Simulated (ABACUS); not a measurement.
## NiHg under changes of volume

One of the cells (13.980 Å³/atom); the others are scaled copies at fixed shape and fractional positions:

```xyz
2
Lattice="2.9840 0.0000 0.0000 0.0000 2.9840 0.0000 0.0000 0.0000 3.1400" Properties=species:S:1:pos:R:3 pbc="T T T"
Hg    0.0000    0.0000    0.0000
Ni    1.4920    1.4920    1.5700
```

* Program: ABACUS 3.10.1
* Functional: PBE
* Potentials or basis: PseudoDojo NC SR 0.4.1 PBE standard
* Cutoff: 1333 eV
* Density cutoff: 5333 eV
* Basis: plane waves
* k mesh: 9 × 9 × 9
* Occupations: fermi-dirac, width 0.05 eV
* Spin: collinear spin, ferromagnetic start
* Starting moments: [0.0, 1.0] μB

```tsv
volume (Å³/atom)	energy over the lowest point (meV/atom)	pressure (GPa)
13.141	196.19	33.3
13.420	143.20	27.6
13.700	?	?
13.980	64.32	18.1
14.259	36.49	14.1
14.539	15.29	10.5
14.818	0.00	7.3
```

Task: What does the run at 13.700 Å³/atom give?

Result: Energy over the lowest point 99.59 meV/atom; pressure 22.6 GPa.

Worked out: A Birch-Murnaghan fit of order 3 (a polynomial in V^(-2/3)) to the other rows has no minimum within the range. It gives 99.55 meV/atom at 13.700 Å³/atom, against the run's 99.59, and -dE/dV = 22.5 GPa, against 22.6.

Energies are extrapolated to zero smearing.

Run times: 7 timed runs behind this (PBE equation of state; inputs of 2 atoms) needed 51 to 81 s of wall time each (median 58 s), on 4 MPI ranks of Intel Xeon Platinum 8259CL (Skylake/Cascade Lake). Launch command: `OMP_NUM_THREADS=1 mpirun -np 4 abacus > log`. The hosts were shared with other jobs, which can slow a run.
